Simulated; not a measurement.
# LiPd: response to strain

LiPd is deformed so: zz strain of +2 %. What stress and forces result, by LAPW, PAW and all-electron datasets made for the crystal?

Program: an electronic-structure code. Level of theory: DFT PBEsol, scalar-relativistic. These are calculated values, not measurements.

**1. The structure to begin with**

Symmetry: P-6m2, No. 187, hexagonal system. Conventional cell: a = 2.767 Å, b = 2.767 Å, c = 4.149 Å, α = 90.00°, β = 90.00°, γ = 120.00°. Li (site symmetry -6m2) is surrounded by 6 Pd at 2.62 Å and 6 Li at 2.77 Å. Pd (site symmetry -6m2) has 6 Li at 2.62 Å and 6 Pd at 2.77 Å as nearest neighbours.

Coordinates:

```
Li Pd
1.0
     2.76700    0.00000    0.00000
    -1.38350    2.39629    0.00000
     0.00000    0.00000    4.14900
Li Pd
1 1
Direct
  0.66667 0.33333 0.00000
  0.00000 0.00000 0.50000
```

Atoms are numbered in the order of the input: Li1, Pd2.

**2. The deformed structure**

Space group P-6m2 before, P-6m2 after.

**3. Full-potential LAPW**

input.yaml

```yaml
crystal:
  lattice:
    - [2.7669990074, 0.0, 0.0]
    - [-1.3834995037, 2.3962914327, 0.0]
    - [0.0, 0.0, 4.23198]
  atoms:
    - { symbol: Li, position: [0.6666666667, 0.3333333333, 0.0] }
    - { symbol: Pd, position: [0.0, 0.0, 0.5] }
kpoints:
  mp_grid: { grid: [14, 14, 8] }
  band_path:
    path:
      - [0.0, 0.0, 0.0]
      - [0.5, 0.0, 0.0]
      - [0.3333333333, 0.3333333333, 0.0]
      - [0.0, 0.0, 0.0]
      - [0.0, 0.0, 0.5]
      - [0.5, 0.0, 0.5]
      - [0.3333333333, 0.3333333333, 0.5]
      - [0.0, 0.0, 0.5]
      - [0.5, 0.0, 0.5]
    npoints: 5
scf:
  occupations: { method: fermi_dirac, width: 0.05 }
hamiltonian:
  xc: pbesol
  pseudopotentials: { kind: all_electron, lapw: { basis_error: 0.00025 } }
output:
  forces: true
  stress: true
  eigenvalues: true
```

Started as:

```console
$ dft run input.yaml --threads 1 --pin off --max-ram 3072MiB --backend cpu --events-out ev --progress --plain --runs-dir out
```

What it wrote:

```text
LAPW: plane waves up to 8.909 Å⁻¹, error target 2.5e-4 eV per atom; small_component_spin mean_spin; Li in spheres of 1.268 Å, 3 of its electrons in bands, Dirac shells []; Pd in spheres of 1.383 Å, 28 of its electrons in bands, Dirac shells []
Engine: dft
Pseudopotentials: kind: all_electron
Pseudopotential: Li, LAPW, valence charge 3, Koelling and Harmon's equation, gaussian nucleus
Pseudopotential: Pd, LAPW, valence charge 28, Koelling and Harmon's equation, gaussian nucleus
Functional definition: PBEsol
  exchange = pbesol_x
  correlation = pbesol_c
Crystal: 2 atoms, lattice volume = 28.060 Å³
Basis set: ecut = 302.426337865298 eV, 313 PW (Γ), exchange–correlation at level 2
Bands: 20, of which v1, the nominal top of the filled ones, is band 16 counted from 1 (15 counted from 0)
Symmetry: 12 space group operations
Space group: P-6m2 (ITA 187), of the structure as read, at distance tolerance 3.0e-5 Å
k-points: 120 of 1568 (time reversal used)
Non-local potential: Li, projectors of the file, none
Non-local potential: Pd, projectors of the file, none
Initial density: superposition of atomic densities (chi_scale 0.1, normalization cell, long waves kept (reshape's long-wave potential 0.00 eV rms))
Initial wavefunctions: plane waves of lowest kinetic energy (no species holds an atomic orbital)
Functional: x = pbesol(κ = 0.804, μ = 0.12345679012345678), c = pbesol(β = 0.046)
iter 1 solved again at ethr=1.81e-2 eV; its pass at ethr=1.00e-1 eV (dr2=5.61e0 eV) is discarded
SCF iter   1: F=—  HF=-137447.225707 eV  |F-HF|=—  |Δ(HF+E_count)|=         —  Δρ=9.13e-2  dr2=5.61e0  ethr=1.81e-2  ⟨swp⟩=2.0  Hψ=15249  notcnv=0
preconditioner: auto → none  [metal: Δε(μ)=0.099 eV  Ē_g=8.793 eV  σ=0.050 eV  W_gap=0.45  n_scr=8 (ndim 8)  ℏωp=23.2 eV  f_vac=0.000  D(μ)=0.71/eV (n_scr^D=2)  sad-step TF]
SCF iter   2: F=—  HF=-137447.048938 eV  |F-HF|=—  |Δ(HF+E_count)|=   1.77e-1  Δρ=4.14e-2  dr2=9.44e-1  ethr=1.81e-2  ⟨swp⟩=3.0  Hψ=6777  notcnv=0
SCF iter   3: F=—  HF=-137444.365302 eV  |F-HF|=—  |Δ(HF+E_count)|=    2.68e0  Δρ=9.91e-3  dr2=9.83e-2  ethr=3.05e-3  ⟨swp⟩=2.2  Hψ=6545  notcnv=0
iter 4 solved again at ethr=2.45e-5 eV; its pass at ethr=3.17e-4 eV (dr2=7.61e-3 eV) is discarded
SCF iter   4: F=—  HF=-137444.297503 eV  |F-HF|=—  |Δ(HF+E_count)|=         —  Δρ=4.59e-3  dr2=7.61e-3  ethr=2.45e-5  ⟨swp⟩=2.0  Hψ=11921  notcnv=0
the basis was enlarged: its passes take 902.9 KiB over the memory plan, 1 of 1 planned eigensolver slots
SCF iter   5: F=—  HF=-137444.295090 eV  |F-HF|=—  |Δ(HF+E_count)|=   2.41e-3  Δρ=5.70e-4  dr2=1.98e-4  ethr=2.45e-5  ⟨swp⟩=2.0  Hψ=6838  notcnv=0
SCF iter   6: F=—  HF=-137444.294915 eV  |F-HF|=—  |Δ(HF+E_count)|=   1.75e-4  Δρ=2.00e-4  dr2=3.43e-5  ethr=6.38e-7  ⟨swp⟩=2.1  Hψ=6609  notcnv=0
SCF iter   7: F=—  HF=-137444.294905 eV  |F-HF|=—  |Δ(HF+E_count)|=   9.77e-6  Δρ=6.70e-5  dr2=3.45e-6  ethr=1.11e-7  ⟨swp⟩=2.0  Hψ=6595  notcnv=0
SCF iter   8: F=—  HF=-137444.294904 eV  |F-HF|=—  |Δ(HF+E_count)|=   1.26e-6  Δρ=1.48e-5  dr2=2.11e-7  ethr=1.11e-8  ⟨swp⟩=2.0  Hψ=6595  notcnv=0
SCF iter   9: F=-137444.294904 eV  HF=-137444.294904 eV  |F-HF|=2.82e-9  |Δ(HF+E_count)|=   6.59e-8  Δρ=1.67e-6  dr2=2.53e-9  ethr=6.81e-10  ⟨swp⟩=2.0  Hψ=6595  notcnv=0
SCF 1 converged in 9 iterations: F = -137444.294904 eV  dr2 = 2.53e-9
NSCF: frozen V_eff on 41 k-points
SCF converged after 9 iterations
Free energy (F): -137444.294904 eV
Harris-Foulkes:  -137444.294904 eV  (|F-HF|=2.82e-9)
Internal energy: -137444.291371 eV  (E = F + TS)
E sigma→0 (E₀):  -137444.293138 eV
Entropy (-TS):   -0.003532 eV (-1.766 meV/atom)
Fermi energy:    12.244031 eV
--- Per-component energies (eV) ---
  E_band       = -3448.334090
  E_kinetic    = 143416.222646
  E_xc         = -3905.151897
  E_electrostatic = -276955.362121  (all electrons and nuclei)
  E_smearing   = -0.003532  (= −TS)
  E_closure    = 0.000000  (closes the sum)
  E_atoms      = -137437.080509  (free atoms, spherical and without spin; not in F)
  Σ components = -137444.294904   (vs F -137444.294904, Δ=0.00e0)
  Basis errors (estimates in eV, not in F): energy 3.8e-5 per atom: plane waves 2.6e-5 (1.3e-5 summed), levels above the bands 2.8e-100, relativity 2.6e-9, radial functions 1.2e-5, core shells 4.6e-8; eigenvalues (radial functions only) 5.1e-7; not estimated: angular momenta, meshes, grids; target (lapw.basis_error) 2.5e-4; muffin-tin radii Li 1.268 Å, Pd 1.383 Å
--- Forces (eV/Å), atoms counted from 1 ---
  atom   1  Li    -0.00000000    -0.00000000     0.00000000
  atom   2  Pd     0.00000000     0.00000000     0.00000000
  max |Σ_I F_I| component: 8.10e-18 eV/Å
--- Stress (GPa, compression-positive) ---
       -3.125503      -0.000000       0.000000
        0.000000      -3.125503       0.000000
        0.000000       0.000000      -3.235184
  P = ⅓ Tr σ = -3.1621 GPa (-31.621 kbar)
--- Band table (eV; the first three rows and the last of 120) ---
  k-point 0: bands = ["-312.1141", "-312.0935", "-312.0935", "-312.0924", "-312.0924", "-71.7279", "-37.4604", "-37.3339", "-37.3339", "-32.7758", "6.3299", "8.3951", "9.7189", "9.7189", "11.2356", "11.2356", "13.2366", "19.4293", "28.7865", "28.7865"]
  k-point 1: bands = ["-312.1141", "-312.0935", "-312.0935", "-312.0924", "-312.0924", "-71.7279", "-37.4608", "-37.3339", "-37.3339", "-32.7752", "6.3858", "8.4576", "9.7206", "9.7206", "11.2294", "11.2294", "12.7918", "20.0594", "28.7986", "28.7986"]
  k-point 2: bands = ["-312.1141", "-312.0935", "-312.0935", "-312.0924", "-312.0924", "-71.7279", "-37.4620", "-37.3339", "-37.3339", "-32.7739", "6.5215", "8.6700", "9.7245", "9.7245", "11.2147", "11.2147", "11.8199", "21.5806", "28.7974", "28.7974"]
  k-point 119: bands = ["-312.1141", "-312.0935", "-312.0935", "-312.0924", "-312.0924", "-71.6897", "-37.5652", "-37.5202", "-37.4172", "-32.7306", "8.9469", "9.1703", "9.4804", "9.8500", "10.6310", "15.1153", "17.8100", "17.8284", "19.1377", "20.4916"]
```

Run time: 22 s. Hardware: 1 thread of Intel Xeon 6975P-C (Granite Rapids), shared host; peak memory 0.51 GiB.

This run gives: pressure -3.16 GPa; no gap.

**4. PAW with frozen cores**

input.yaml

```yaml
crystal:
  lattice:
    - [2.7669990074, 0.0, 0.0]
    - [-1.3834995037, 2.3962914327, 0.0]
    - [0.0, 0.0, 4.23198]
  atoms:
    - { symbol: Li, position: [0.6666666667, 0.3333333333, 0.0] }
    - { symbol: Pd, position: [0.0, 0.0, 0.5] }
kpoints:
  mp_grid: { grid: [14, 14, 8] }
scf:
  occupations: { method: fermi_dirac, width: 0.05 }
hamiltonian:
  xc: pbesol
  pseudopotentials: { kind: paw }
output:
  forces: true
  stress: true
  eigenvalues: true
  efg: { contact_densities: true }
  write_density: true
  write_potential: true
  elf: true
  volumetric_format: npy
```

Started as:

```console
$ dft run input.yaml --threads 1 --pin off --max-ram 3072MiB --backend cpu --events-out ev --progress --plain --runs-dir out
```

What it wrote:

```text
Pd: output.efg is read without spin–orbit coupling, which moves field gradients at and beside such atoms by some per cent and up to a factor of two; PAW files take it under magnetization.noncollinear and magnetization.spin_orbit
Engine: dft
Pseudopotentials: kind: paw
Pseudopotential: Li, paw, valence charge 3, recommended cutoff 420 eV (normal)
Pseudopotential: Pd, paw, valence charge 18, recommended cutoff 420 eV (normal)
Functional definition: PBEsol
  exchange = pbesol_x
  correlation = pbesol_c
Crystal: 2 atoms, lattice volume = 28.060 Å³
Basis set: ecut = 420 eV, 567 PW (Γ), exchange–correlation on 40×40×60 points (8 copies of the dense FFT grid, shifted against one another)
Bands: 15, of which v1, the nominal top of the filled ones, is band 11 counted from 1 (10 counted from 0)
Symmetry: 12 space group operations
Space group: P-6m2 (ITA 187), of the structure as read, at distance tolerance 3.0e-5 Å
k-points: 120 of 1568 (time reversal used)
Non-local potential: Li, projectors of the file, l = 0: 3, l = 1: 2, l = 2: 1
Non-local potential: Pd, projectors of the file, l = 0: 2, l = 1: 2, l = 2: 2, l = 3: 1
PAW form: soft (Blöchl's): semilocal exchange-correlation on the pseudo side does not see the compensation charge
PAW frozen core: Pd, regenerated for the run's functional, and the local potential with it (the file was generated under x = pbe(κ = 0.804, μ = 0.2195149727645171), c = pbe(β = 0.06672455060314922))
PAW one-centre angular grid: Li, 110 points (default); XC on 64 Gauss nodes
PAW one-centre angular grid: Pd, 590 points (default); XC on 64 Gauss nodes
Initial density: superposition of atomic densities (neutral atoms: chi_scale 0, normalization atom), corrected by the library's trained network
Initial wavefunctions: pseudopotential atomic-orbital guess
Functional: x = pbesol(κ = 0.804, μ = 0.12345679012345678), c = pbesol(β = 0.046)
SCF iter   1: F=—  HF=-7110.451099 eV  |F-HF|=—  |Δ(HF+E_count)|=         —  Δρ=7.98e-3  dr2=1.70e-2  ethr=1.77e-3  ⟨swp⟩=5.8  Hψ=9678  notcnv=0
preconditioner: auto → none  [metal: Δε(μ)=0.101 eV  Ē_g=10.114 eV  σ=0.050 eV  W_gap=0.45  n_scr=2 (ndim 8)  ℏωp=23.2 eV  f_vac=0.000  D(μ)=0.46/eV (n_scr^D=2)  sad-step TF]
SCF iter   2: F=—  HF=-7110.447995 eV  |F-HF|=—  |Δ(HF+E_count)|=   3.10e-3  Δρ=3.55e-3  dr2=3.43e-3  ethr=8.08e-5  ⟨swp⟩=1.2  Hψ=2809  notcnv=0  defer=7
SCF iter   3: F=—  HF=-7110.447254 eV  |F-HF|=—  |Δ(HF+E_count)|=   7.41e-4  Δρ=3.89e-4  dr2=4.27e-5  ethr=1.63e-5  ⟨swp⟩=2.2  Hψ=2513  notcnv=0  defer=7
SCF iter   4: F=—  HF=-7110.447261 eV  |F-HF|=—  |Δ(HF+E_count)|=   7.21e-6  Δρ=5.10e-5  dr2=3.41e-7  ethr=2.03e-7  ⟨swp⟩=2.2  Hψ=2408  notcnv=0  defer=7
iter 5 did not close the SCF: its close was put off for the readings that it lacked (scf_convergence_deferred on its scf_iter line)
SCF iter   5: F=-7110.447261 eV  HF=-7110.447261 eV  |F-HF|=1.75e-9  |Δ(HF+E_count)|=   3.00e-8  Δρ=4.96e-6  dr2=2.95e-9  ethr=1.62e-9  ⟨swp⟩=2.5  Hψ=2782  notcnv=0  defer=7
SCF iter   6: F=-7110.447261 eV  HF=-7110.447261 eV  |F-HF|=1.94e-10  |Δ(HF+E_count)|=   2.13e-9  Δρ=1.02e-6  dr2=2.16e-10  ethr=1.41e-11  ⟨swp⟩=4.8  Hψ=9062  notcnv=0
SCF 1 converged in 6 iterations: F = -7110.447261 eV  dr2 = 2.16e-10
SCF converged after 6 iterations
Free energy (F): -7110.447261 eV
Harris-Foulkes:  -7110.447261 eV  (|F-HF|=1.94e-10)
Internal energy: -7110.443733 eV  (E = F + TS)
E sigma→0 (E₀):  -7110.445497 eV
Entropy (-TS):   -0.003528 eV (-1.764 meV/atom)
Fermi energy:    11.438899 eV
--- Per-component energies (eV) ---
  E_band       = -344.284615
  E_kinetic    = 537.207066
  E_local      = -2771.877466  (includes V_loc(G=0)·N_el)
  E_nonlocal   = 185.787034
  E_hartree    = 1136.002758
  E_xc         = -178.528183
  E_vxc        = -225.228471  (∫ρ·V_xc dr)
  E_paw        = -3704.821595  (= ΣΔE_a)
  E_vpaw       = -342.179315  (= ΣTr[D̂ρ^β])
  E_aug_tail   = 0.000196  (compensation charges beyond the density's cutoff)
  E_ewald      = -2314.516066
  E_core_change = 0.302524  (= ΣΔE_core)
  E_smearing   = -0.003528  (= −TS)
  E_closure    = 0.000000  (closes the sum)
  Σ components = -7110.447261   (vs F -7110.447261, Δ=0.00e0)
--- Forces (eV/Å), atoms counted from 1 ---
  atom   1  Li     0.00000000    -0.00000000     0.00000000
  atom   2  Pd     0.00000000     0.00000000     0.00000000
  max |Σ_I F_I| component: 5.44e-17 eV/Å
--- Stress (GPa, compression-positive) ---
       -3.086412      -0.000000       0.000000
        0.000000      -3.086412       0.000000
        0.000000       0.000000      -3.214426
  P = ⅓ Tr σ = -3.1291 GPa (-31.291 kbar)
--- PAW observables at the nuclei: V_zz in 10²¹ V/m², potentials from the cell's mean, atoms counted from 1 ---
  atom   1  Li V_zz =    -0.220833   η = 0.0000   by run symmetry: allowed
            electrostatic potential = -173.266768 V   contact ρ = 93.286645 e/Å³
  atom   2  Pd V_zz =    +9.170025   η = 0.0000   by run symmetry: allowed
            electrostatic potential = -7246.393424 V   contact ρ = 864361.365859 e/Å³
--- Band table (eV; the first three rows and the last of 120) ---
  k-point 0: bands = ["-72.5443", "-38.2723", "-38.1464", "-38.1464", "-33.5640", "5.5257", "7.5921", "8.9146", "8.9146", "10.4306", "10.4306", "12.4313", "18.6227", "27.9784", "27.9784"]
  k-point 1: bands = ["-72.5443", "-38.2728", "-38.1464", "-38.1464", "-33.5635", "5.5819", "7.6544", "8.9163", "8.9163", "10.4245", "10.4245", "11.9866", "19.2519", "27.9908", "27.9908"]
  k-point 2: bands = ["-72.5443", "-38.2739", "-38.1464", "-38.1464", "-33.5621", "5.7184", "7.8662", "8.9203", "8.9203", "10.4097", "10.4097", "11.0149", "20.7715", "27.9901", "27.9901"]
  k-point 119: bands = ["-72.5061", "-38.3773", "-38.3323", "-38.2292", "-33.5187", "8.1439", "8.3669", "8.6769", "9.0459", "9.8265", "14.3099", "17.0052", "17.0250", "18.3259", "19.6795"]
```

Run time: 3.3 s. Hardware: 1 thread of Intel Xeon 6975P-C (Granite Rapids), shared host; peak memory 0.43 GiB.

This run gives: pressure -3.13 GPa; no gap; Vzz Li1 -0.22 (η = 0.00), Pd2 9.17 (η = 0.00) (10²¹ V/m²).

Density in a lattice plane of the grid's cell (edges 2.77 and 4.23 Å, at 0.000 of the third edge), which holds Pd.

Values in e/Å³, 12 rows by 8 columns:
```
 0.09  0.09  0.08  0.07  0.07  0.07  0.08  0.09
 0.18  0.16  0.13  0.10  0.09  0.10  0.13  0.16
 0.59  0.46  0.27  0.16  0.13  0.16  0.27  0.46
 3.64  2.36  0.81  0.29  0.19  0.29  0.81  2.36
11.16  8.15  2.50  0.49  0.27  0.49  2.50  8.15
13.93 11.23  3.93  0.62  0.30  0.62  3.93 11.23
11.16  8.15  2.50  0.49  0.27  0.49  2.50  8.15
 3.64  2.36  0.81  0.29  0.19  0.29  0.81  2.36
 0.59  0.46  0.27  0.16  0.13  0.16  0.27  0.46
 0.18  0.16  0.13  0.10  0.09  0.10  0.13  0.16
 0.09  0.09  0.08  0.07  0.07  0.07  0.08  0.09
 0.07  0.07  0.06  0.07  0.07  0.07  0.06  0.07
```
Columns run along the first of these edges and rows up along the second, over one cell in 8 and 12 even steps from the bottom left corner. Atoms in the plane (fractional): Pd at (1.00, 0.50).

ELF in the same plane.

Ten even steps from ' ' (0.02) to '@' (0.53):
```
======--..              ..--====
++++++==--..          ..--==++++
++++++++==--::::..::::--==++++++
++++++++++======--======++++++++
++++++++==================++++++
######**++==============++**####
@@@@@@%%**++==========++**%%@@@@
%%@@@@@@%%**==--==--==**%%@@@@@@
++##@@@@@@**==--==--==**@@@@@@##
==++%%@@@@##==--==--==##@@@@%%++
++##@@@@@@**==--==--==**@@@@@@##
%%@@@@@@%%**==--==--==**%%@@@@@@
@@@@@@%%**++==========++**%%@@@@
######**++==============++**####
++++++++==================++++++
++++++++++======--======++++++++
++++++++==--::::..::::--==++++++
++++++==--..          ..--==++++
======--..              ..--====
====--::..              ..::--==
```
Columns run along the first of these edges and rows up along the second, over one cell in 16 and 20 even steps from the bottom left corner. Atoms in the plane (fractional): Pd at (1.00, 0.50).

Both are smooth fields of the valence electrons: close to the nuclei they are not physical.

[end of part 1 of 2]
